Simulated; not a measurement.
# Ionisation of Pm: one atom, several choices of functional

Aim: the ionisation energy of Pm ([Xe] 4f5 6s2) to Pm⁺ ([Xe] 4f5 6s1) for each choice of functional, and which comes nearest the tabulated value.

The numbers are computed with a radial shooting solver on a logarithmic mesh, Libxc functionals (scalar-relativistic Kohn-Sham, spin-unpolarised, spherical densities, finite nucleus), except any that are marked as measured or tabulated.

## (1) The system

```
element       : promethium (Z = 61)
charge        : 0
electrons     : 61
configuration : [Xe] 4f5 6s2
ion           : Pm⁺, [Xe] 4f5 6s1
choices       : exchange-only LDA; HCTH/407; PW91; RPBE; MS2 meta-GGA; LDA (Slater exchange, VWN5 correlation); Wu-Cohen GGA; exchange-only r2SCAN; OLYP; exchange-only PBE; AM05
```

The outer shells:

Pm
```
[Xe] core
4f [↑ ][↑ ][↑ ][↑ ][↑ ][  ][  ]
6s [↑↓]
```

Pm⁺
```
[Xe] core
4f [↑ ][↑ ][↑ ][↑ ][↑ ][  ][  ]
6s [↑ ]
```

## (2) exchange-only LDA: Pm

The run's settings:

```text
Z 61
configuration [Xe] 4f5 6s2
relativity scalar-relativistic
functional lda,
spin unpolarised
nucleus finite rms 4.962 fm
c 137.035999084
```

## (3) exchange-only LDA: Pm⁺

Input: that of step 2 with these lines changed.

```diff
@@ -1,3 +1,3 @@
 Z 61
-configuration [Xe] 4f5 6s2
+configuration [Xe] 4f5 6s1
 relativity scalar-relativistic
```

## (4) HCTH/407: Pm

The run's settings:

```text
Z 61
configuration [Xe] 4f5 6s2
relativity scalar-relativistic
functional hcth_407
spin unpolarised
nucleus finite rms 4.962 fm
c 137.035999084
```

## (5) HCTH/407: Pm⁺

Input: that of step 4 with these lines changed.

```diff
@@ -1,3 +1,3 @@
 Z 61
-configuration [Xe] 4f5 6s2
+configuration [Xe] 4f5 6s1
 relativity scalar-relativistic
```

## (6) PW91: Pm

The run's settings:

```text
Z 61
configuration [Xe] 4f5 6s2
relativity scalar-relativistic
functional pw91,pw91
spin unpolarised
nucleus finite rms 4.962 fm
c 137.035999084
```

## (7) PW91: Pm⁺

Input: that of step 6 with these lines changed.

```diff
@@ -1,3 +1,3 @@
 Z 61
-configuration [Xe] 4f5 6s2
+configuration [Xe] 4f5 6s1
 relativity scalar-relativistic
```

## (8) RPBE: Pm

The run's settings:

```text
Z 61
configuration [Xe] 4f5 6s2
relativity scalar-relativistic
functional rpbe,pbe
spin unpolarised
nucleus finite rms 4.962 fm
c 137.035999084
```

## (9) RPBE: Pm⁺

Input: that of step 8 with these lines changed.

```diff
@@ -1,3 +1,3 @@
 Z 61
-configuration [Xe] 4f5 6s2
+configuration [Xe] 4f5 6s1
 relativity scalar-relativistic
```

## (10) MS2 meta-GGA: Pm

The run's settings:

```text
Z 61
configuration [Xe] 4f5 6s2
relativity scalar-relativistic
functional ms2,regtpss
spin unpolarised
nucleus finite rms 4.962 fm
c 137.035999084
```

## (11) MS2 meta-GGA: Pm⁺

Input: that of step 10 with these lines changed.

```diff
@@ -1,3 +1,3 @@
 Z 61
-configuration [Xe] 4f5 6s2
+configuration [Xe] 4f5 6s1
 relativity scalar-relativistic
```

## (12) LDA (Slater exchange, VWN5 correlation): Pm

The run's settings:

```text
Z 61
configuration [Xe] 4f5 6s2
relativity scalar-relativistic
functional lda,vwn5
spin unpolarised
nucleus finite rms 4.962 fm
c 137.035999084
```

## (13) LDA (Slater exchange, VWN5 correlation): Pm⁺

Input: that of step 12 with these lines changed.

```diff
@@ -1,3 +1,3 @@
 Z 61
-configuration [Xe] 4f5 6s2
+configuration [Xe] 4f5 6s1
 relativity scalar-relativistic
```

## (14) Wu-Cohen GGA: Pm

The run's settings:

```text
Z 61
configuration [Xe] 4f5 6s2
relativity scalar-relativistic
functional wc,pbe
spin unpolarised
nucleus finite rms 4.962 fm
c 137.035999084
```

## (15) Wu-Cohen GGA: Pm⁺

Input: that of step 14 with these lines changed.

```diff
@@ -1,3 +1,3 @@
 Z 61
-configuration [Xe] 4f5 6s2
+configuration [Xe] 4f5 6s1
 relativity scalar-relativistic
```

## (16) exchange-only r2SCAN: Pm

The run's settings:

```text
Z 61
configuration [Xe] 4f5 6s2
relativity scalar-relativistic
functional r2scan,
spin unpolarised
nucleus finite rms 4.962 fm
c 137.035999084
```

## (17) exchange-only r2SCAN: Pm⁺

Input: that of step 16 with these lines changed.

```diff
@@ -1,3 +1,3 @@
 Z 61
-configuration [Xe] 4f5 6s2
+configuration [Xe] 4f5 6s1
 relativity scalar-relativistic
```

## (18) OLYP: Pm

The run's settings:

```text
Z 61
configuration [Xe] 4f5 6s2
relativity scalar-relativistic
functional optx,lyp
spin unpolarised
nucleus finite rms 4.962 fm
c 137.035999084
```

## (19) OLYP: Pm⁺

Input: that of step 18 with these lines changed.

```diff
@@ -1,3 +1,3 @@
 Z 61
-configuration [Xe] 4f5 6s2
+configuration [Xe] 4f5 6s1
 relativity scalar-relativistic
```

## (20) exchange-only PBE: Pm

The run's settings:

```text
Z 61
configuration [Xe] 4f5 6s2
relativity scalar-relativistic
functional pbe,
spin unpolarised
nucleus finite rms 4.962 fm
c 137.035999084
```

## (21) exchange-only PBE: Pm⁺

Input: that of step 20 with these lines changed.

```diff
@@ -1,3 +1,3 @@
 Z 61
-configuration [Xe] 4f5 6s2
+configuration [Xe] 4f5 6s1
 relativity scalar-relativistic
```

## (22) AM05: Pm

The run's settings:

```text
Z 61
configuration [Xe] 4f5 6s2
relativity scalar-relativistic
functional am05,am05
spin unpolarised
nucleus finite rms 4.962 fm
c 137.035999084
```

## (23) AM05: Pm⁺

Input: that of step 22 with these lines changed.

```diff
@@ -1,3 +1,3 @@
 Z 61
-configuration [Xe] 4f5 6s2
+configuration [Xe] 4f5 6s1
 relativity scalar-relativistic
```

Q: Predict the outcome of this session. Wanted: for each run, functional; E(Pm); Δ-SCF; −ε(HOMO); <r> HOMO; error.

**Answer**, as computed:

```csv
functional,E(Pm) (hartree),Δ-SCF (eV),−ε(HOMO) (eV),<r> HOMO (bohr),error (eV)
exchange-only LDA,-10006.9400,5.233,1.097,1.081,-0.35
HCTH/407,-10026.0047,5.820,2.831,1.043,+0.24
PW91,-10021.1918,5.907,2.209,1.068,+0.32
RPBE,-10020.3680,5.777,2.138,1.068,+0.19
MS2 meta-GGA,-10019.6647,5.887,1.984,1.071,+0.31
"LDA (Slater exchange, VWN5 correlation)",-10012.9526,6.067,2.352,1.067,+0.49
Wu-Cohen GGA,-10019.0621,5.874,2.180,1.068,+0.29
exchange-only r2SCAN,-10017.6118,5.214,0.751,1.073,-0.37
OLYP,-10023.6703,5.506,2.317,1.052,-0.08
exchange-only PBE,-10016.5990,5.325,1.174,1.082,-0.26
AM05,-10013.2003,5.828,2.207,1.066,+0.25
```

What this shows: The NIST Atomic Spectra Database lists 5.582 eV (measured). The smallest miss is that of OLYP (-0.08 eV), the largest that of LDA (Slater exchange, VWN5 correlation) (+0.49 eV). The ionisation energies span 0.85 eV, the total energies of Pm 519 eV: most of the change in the total cancels in the difference. Spin polarisation and multiplet splitting are left out, so open shells lie too high by an amount that depends on their filling. Spin-orbit splitting is averaged out at the scalar-relativistic level.

**Sources of the measured values.**

NIST Atomic Spectra Database reports: ionisation energy of Pm 5.58187 eV.

Cost: 22 timed runs behind this took 0.16 to 0.36 s of wall time each (median 0.18 s), on one thread (processor not recorded).
